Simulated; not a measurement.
# AlAs+ (doublet): inputs that go wrong at distance Al1–As2 = 6.811 Å

4 inputs are run for AlAs+ (doublet) as typed; the log has to tell whether the result can be used and what must change.

Program: an electronic-structure code, Gaussian basis. Level of theory: the settings change from run to run. These are calculated values, not measurements.

28 further runs of the same task are left out: 8 for a known fault of the program, 13 that didn't finish, 7 set aside as unsound or not needed.

## (1) The geometry

The geometry derives from a PBE0/def2-TZVP stationary point (not a proven minimum). One bond is set to the value named and the two fragments are kept rigid. No spin-orbit coupling is included. The filled d shell of As may be among the frozen orbitals whatever the setting's name suggests; the logs give the count.

2 atoms, charge 1, spin multiplicity 2.

Atoms are counted from 1 here; the program's logs count them from 0.

No contacts short enough for the rule that draws bonds.

## (2) Attempt 1

in.yaml reads:

```yaml
crystal:
  periodic: [false, false, false]
  atoms:
    - {symbol: Al, position_ang: [0.000000, 0.000000, 0.000000]}
    - {symbol: As, position_ang: [0.000000, 0.000000, 6.811000]}
basis:
  gaussian: {orbitals: STO-3G}
total_charge: 1
magnetization: {spin_polarized: false, initial_magnetization: 1}
hamiltonian: {xc: {name: PBE0}}
correlation: {method: ccsdt, electrons: valence, diis_vectors: 1}
output: {forces: true}
```

Command:

```console
> dft run in.yaml --threads 1 --pin off --events-out ev --progress --plain --max-ram 2393MiB
```

What it wrote:

```text
Functional definition: PBE0
  name "PBE0"
  cite "Adamo & Barone, J. Chem. Phys. 110, 6158 (1999) doi:10.1063/1.478522"
  cite "Perdew, Burke & Ernzerhof, Phys. Rev. Lett. 77, 3865 (1996) doi:10.1103/PhysRevLett.77.3865"
  parent pbe
  parameter a = 0.25
  parameter kappa = 0.804
  parameter beta = 0.06672455060314922
  exchange = (1 - a)*pbe_x(kappa = kappa, mu = beta*pi^2/3) + a*exact_x
  correlation = pbe_c(beta = beta)
308 factors; integrals over basis functions are off by at most 3.9e-8 eV
mean field evaluation 1: about -66651.1639 eV, gradient 5.4e0 eV
mean field evaluation 2: about -66651.1629 eV, gradient 5.4e0 eV
mean field evaluation 4: about -66632.5052 eV, gradient 1.1e1 eV
mean field evaluation 8: about -66651.2356 eV, gradient 3.9e-2 eV
mean field evaluation 16: about -66620.5301 eV, gradient 1.2e1 eV
mean field evaluation 32: about -66651.1692 eV, gradient 2.7e-2 eV
mean field evaluation 64: about -66651.2349 eV, gradient 1.5e-2 eV
mean field evaluation 96: about -66650.9810 eV, gradient 3.0e0 eV
mean field evaluation 128: about -66621.5195 eV, gradient 1.5e1 eV
mean field evaluation 160: about -66651.2357 eV, gradient 3.4e-6 eV
mean field -66651.23569958 eV, -2449.3877341294 hartree, gradient 3.4e-6 eV, S^2 0.750000; 5 other end points of the search recorded, 0 dependent functions left out
unrestricted determinant -66615.85503672 eV, -2448.0875187511 hartree, S^2 1.7499
14 core orbitals not correlated: weight in the atoms' cores, before any rotation towards them, 1.000 or more for the frozen orbitals, at most 0.000 for the correlated occupied ones
[... 1 line left out ...]
second order -0.85208354 eV of doubles, -0.23310975 eV of singles
[... 470 lines left out ...]
Error: not converged in 300 cycles: update norm 6.084e2, energy change -1.311e0 eV
```

Wall time 13 s (1 thread of Arm Neoverse V2, shared host).

**Diagnosis.** The run did not converge. It says: «not converged in 300 cycles: update norm 6.084e2, energy change -1.311e0 eV». 

## (3) Attempt 2

in.yaml reads:

```yaml
crystal:
  periodic: [false, false, false]
  atoms:
    - {symbol: Al, position_ang: [0.000000, 0.000000, 0.000000]}
    - {symbol: As, position_ang: [0.000000, 0.000000, 6.811000]}
basis:
  gaussian: {orbitals: def2-SVP, point_charges: [{charge: 0.50, position_ang: [3.601, -0.179, -0.544]}]}
total_charge: 1
magnetization: {spin_polarized: false, initial_magnetization: 1}
correlation: {method: sc_nevpt2, electrons: outside_noble_gas, active_space: {window: {electrons: 1, orbitals: 2}, states: [{multiplicity: 2, weights: [0.5, 0.5, 1, 1]}]}}
```

Same command.

What it wrote:

```text
Functional definition: HF
  name "HF"
  cite "Fock, Z. Phys. 61, 126 (1930) doi:10.1007/BF01340294"
  parent pbe
  exchange = exact_x
  correlation = 0
681 factors; integrals over basis functions are off by at most 1.2e-7 eV
mean field evaluation 1: about -67357.2958 eV, gradient 9.5e0 eV
mean field evaluation 2: about -67357.2968 eV, gradient 9.4e0 eV
mean field evaluation 4: about -67357.4303 eV, gradient 4.4e0 eV
mean field evaluation 8: about -67355.2441 eV, gradient 8.7e0 eV
mean field evaluation 16: about -67357.5366 eV, gradient 2.6e-3 eV
mean field evaluation 32: about -67357.5353 eV, gradient 1.8e-2 eV
mean field evaluation 64: about -67357.4848 eV, gradient 9.4e-1 eV
mean field evaluation 96: about -67357.5341 eV, gradient 2.0e-1 eV
mean field evaluation 128: about -67357.5313 eV, gradient 6.0e-2 eV
mean field evaluation 160: about -67357.4228 eV, gradient 2.4e-1 eV
mean field evaluation 192: about -67357.5366 eV, gradient 4.2e-2 eV
mean field -67357.53663425 eV, -2475.3438147304 hartree, gradient 2.5e-6 eV, S^2 0.750000; 16 other end points of the search recorded, 0 dependent functions left out
reference -67357.53663425 eV, -2475.3438147304 hartree; 23, 22 occupied and 27, 28 virtual orbitals, 681 factors
Error: 4 states are sought, and the space of determinants holds 2 states of this symmetry and spin
```

It took 3.8 s on 1 thread of Arm Neoverse V2, shared host.

What is wrong: The run stopped with an error. It says: «4 states are sought, and the space of determinants holds 2 states of this symmetry and spin». Cure: ask for fewer states or enlarge the space.

## (4) Attempt 3

in.yaml reads:

```yaml
crystal:
  periodic: [false, false, false]
  atoms:
    - {symbol: Al, position_ang: [0.000000, 0.000000, 0.000000]}
    - {symbol: As, position_ang: [0.000000, 0.000000, 6.811000]}
basis:
  gaussian: {orbitals: cc-pVDZ}
total_charge: 1
magnetization: {spin_polarized: false, initial_magnetization: 1}
correlation: {method: sc_nevpt2, electrons: outside_noble_gas, active_space: {window: {electrons: 5, orbitals: 3}, states: [{multiplicity: 2, weights: [1, 1, 1, 0.5]}]}}
output: {forces: true}
```

The command is unchanged.

What it wrote:

```text
Functional definition: HF
  name "HF"
  cite "Fock, Z. Phys. 61, 126 (1930) doi:10.1007/BF01340294"
  parent pbe
  exchange = exact_x
  correlation = 0
795 factors; integrals over basis functions are off by at most 2.3e-7 eV
mean field evaluation 1: about -67368.3115 eV, gradient 7.4e0 eV
mean field evaluation 2: about -67368.3123 eV, gradient 7.3e0 eV
mean field evaluation 4: about -67368.5175 eV, gradient 3.6e-1 eV
mean field evaluation 8: about -67368.5189 eV, gradient 8.4e-2 eV
mean field evaluation 16: about -67368.3044 eV, gradient 4.2e0 eV
mean field evaluation 32: about -67368.5193 eV, gradient 7.2e-7 eV
mean field evaluation 64: about -67368.4051 eV, gradient 1.5e-1 eV
mean field evaluation 96: about -67368.5156 eV, gradient 2.7e-1 eV
mean field evaluation 128: about -67368.5192 eV, gradient 1.0e-1 eV
mean field evaluation 160: about -67368.4572 eV, gradient 1.6e-1 eV
mean field evaluation 192: about -67368.5193 eV, gradient 5.2e-6 eV
mean field -67368.51926157 eV, -2475.7474188402 hartree, gradient 2.9e-6 eV, S^2 0.750000; 16 other end points of the search recorded, 0 dependent functions left out
reference -67368.51926157 eV, -2475.7474188402 hartree; 23, 22 occupied and 22, 23 virtual orbitals, 795 factors
Error: 4 states are sought, and the space of determinants holds 3 states of this symmetry and spin
```

Wall time 2.8 s (1 thread of Arm Neoverse V2, shared host).

What is wrong: The run stopped with an error. It says: «4 states are sought, and the space of determinants holds 3 states of this symmetry and spin». Cure: ask for fewer states or enlarge the space.

## (5) Attempt 4

in.yaml reads:

```yaml
crystal:
  periodic: [false, false, false]
  atoms:
    - {symbol: Al, position_ang: [0.000000, 0.000000, 0.000000]}
    - {symbol: As, position_ang: [0.000000, 0.000000, 6.811000]}
basis:
  gaussian: {orbitals: cc-pVDZ}
total_charge: 1
magnetization: {spin_polarized: false, initial_magnetization: 1}
correlation: {method: fic_mrcisd_q_relaxed, electrons: outside_noble_gas, active_space: {window: {electrons: 3, orbitals: 2}, states: [{multiplicity: 2, weights: [1, 0.5, 1, 1]}]}}
accuracy: high
```

The command is unchanged.

What it wrote:

```text
Functional definition: HF
  name "HF"
  cite "Fock, Z. Phys. 61, 126 (1930) doi:10.1007/BF01340294"
  parent pbe
  exchange = exact_x
  correlation = 0
751 factors; integrals over basis functions are off by at most 4.5e-9 eV
mean field evaluation 1: about -67368.3094 eV, gradient 7.4e0 eV
mean field evaluation 2: about -67368.3128 eV, gradient 7.3e0 eV
mean field evaluation 4: about -67368.5179 eV, gradient 3.6e-1 eV
mean field evaluation 8: about -67368.5189 eV, gradient 8.4e-2 eV
mean field evaluation 16: about -67368.5193 eV, gradient 2.9e-8 eV
mean field evaluation 32: about -67368.3045 eV, gradient 4.2e0 eV
mean field evaluation 64: about -67368.4625 eV, gradient 1.6e-1 eV
mean field evaluation 96: about -67368.4571 eV, gradient 6.8e-4 eV
mean field evaluation 128: about -67368.4800 eV, gradient 7.3e-1 eV
mean field evaluation 160: about -67368.4571 eV, gradient 5.3e-4 eV
mean field evaluation 192: about -67368.4571 eV, gradient 2.6e-8 eV
mean field -67368.51926170 eV, -2475.7474188451 hartree, gradient 2.9e-8 eV, S^2 0.750000; 16 other end points of the search recorded, 0 dependent functions left out
reference -67368.51926170 eV, -2475.7474188451 hartree; 23, 22 occupied and 22, 23 virtual orbitals, 751 factors
Error: 4 states are sought, and the space of determinants holds 2 states of this symmetry and spin
```

It took 3.1 s on 1 thread of Arm Neoverse V2, shared host.

What is wrong: The run stopped with an error. It says: «4 states are sought, and the space of determinants holds 2 states of this symmetry and spin». Cure: ask for fewer states or enlarge the space.

## (6) How the runs ended

```csv
attempt,level,ended,cause,time
1,CCSDT/STO-3G,not converged,"not converged in 300 cycles: update norm 6.084e2, energy change -1.311e0 eV",13 s
2,"NEVPT2(1,2)/def2-SVP",stopped by an error,"4 states are sought, and the space of determinants holds 2 states of this symmetry and spin",3.8 s
3,"NEVPT2(5,3)/cc-pVDZ",stopped by an error,"4 states are sought, and the space of determinants holds 3 states of this symmetry and spin",2.8 s
4,"MRCISD+Q(relaxed)(3,2)/cc-pVDZ",stopped by an error,"4 states are sought, and the space of determinants holds 2 states of this symmetry and spin",3.1 s
```

1 not converged, 3 stopped by an error.
